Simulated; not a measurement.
**GeF (sextet): inputs that go wrong**

2 inputs are run for GeF (sextet) as typed; the log has to tell whether the result can be used and what must change.

The runs use an electronic-structure code, Gaussian basis; the settings change from run to run.

19 further runs of the same task are left out: 6 for a known fault of the program, 7 that didn't finish, 6 set aside as unsound or not needed.

**1. What is computed**

The geometry is a PBE0/def2-TZVP stationary point (not a proven minimum) of the parent state, kept for this charge and spin. No spin-orbit coupling is included. The filled d shell of Ge may be among the frozen orbitals whatever the setting's name suggests; the logs give the count.

2 atoms, charge 0, spin multiplicity 6.

Atoms are counted from 1 here; the program's logs count them from 0.

Bond lengths: Ge1–F2 1.762 Å.

**2. Try 1**

in.yaml

```yaml
crystal:
  periodic: [false, false, false]
  atoms:
    - {symbol: Ge, position_ang: [0.000000, 0.000000, 0.000000]}
    - {symbol: F, position_ang: [0.000000, 0.000000, 1.762500]}
basis:
  gaussian: {orbitals: cc-pVDZ}
magnetization: {spin_polarized: false, initial_magnetization: 5}
correlation: {method: mp2, frozen_orbitals: {Ge: 20}}
scf: {lower_state_search: full}
```

Launch:

```sh
$ dft run in.yaml --threads 1 --pin off --events-out ev --progress --plain --max-ram 2393MiB
```

Log:

```text
Functional definition: HF
  name "HF"
  cite "Fock, Z. Phys. 61, 126 (1930) doi:10.1007/BF01340294"
  parent pbe
  exchange = exact_x
  correlation = 0
Error: "frozen_orbitals" has no count for F
```

It took 0.03 s on 1 thread of Arm Neoverse V2, shared host.

What is wrong: The run was refused. The frozen-orbital counts are incomplete or too large. Cure: leave frozen_orbitals out, or give each element a count that its core has.

**3. Try 2**

in.yaml

```yaml
crystal:
  periodic: [false, false, false]
  atoms:
    - {symbol: Ge, position_ang: [0.000000, 0.000000, 0.000000]}
    - {symbol: F, position_ang: [0.000000, 0.000000, 1.762500]}
basis:
  gaussian: {orbitals: cc-pVDZ}
correlation: {method: sc_nevpt2, electrons: valence, active_space: {window: {electrons: 7, orbitals: 7}}}
magnetization: {spin_polarized: true, initial_magnetization: 5}
```

Launched as before.

Log:

```text
Error: invalid value for `correlation.active_space`: it starts from restricted Hartree–Fock orbitals; set hamiltonian.xc: hf without magnetization.spin_polarized
```

Run time: 0.03 s. Hardware: 1 thread of Arm Neoverse V2, shared host.

**Diagnosis.** The run was refused. An active space is asked on unrestricted orbitals. To mend it, drop spin_polarized: true.

**4. How the runs ended**

```
try                level    ended                                                  cause    time
  1  MP2 on ROHF/cc-pVDZ  refused  the frozen-orbital counts are incomplete or too large  0.03 s
  2  NEVPT2(7,7)/cc-pVDZ  refused      an active space is asked on unrestricted orbitals  0.03 s
```

2 refused.
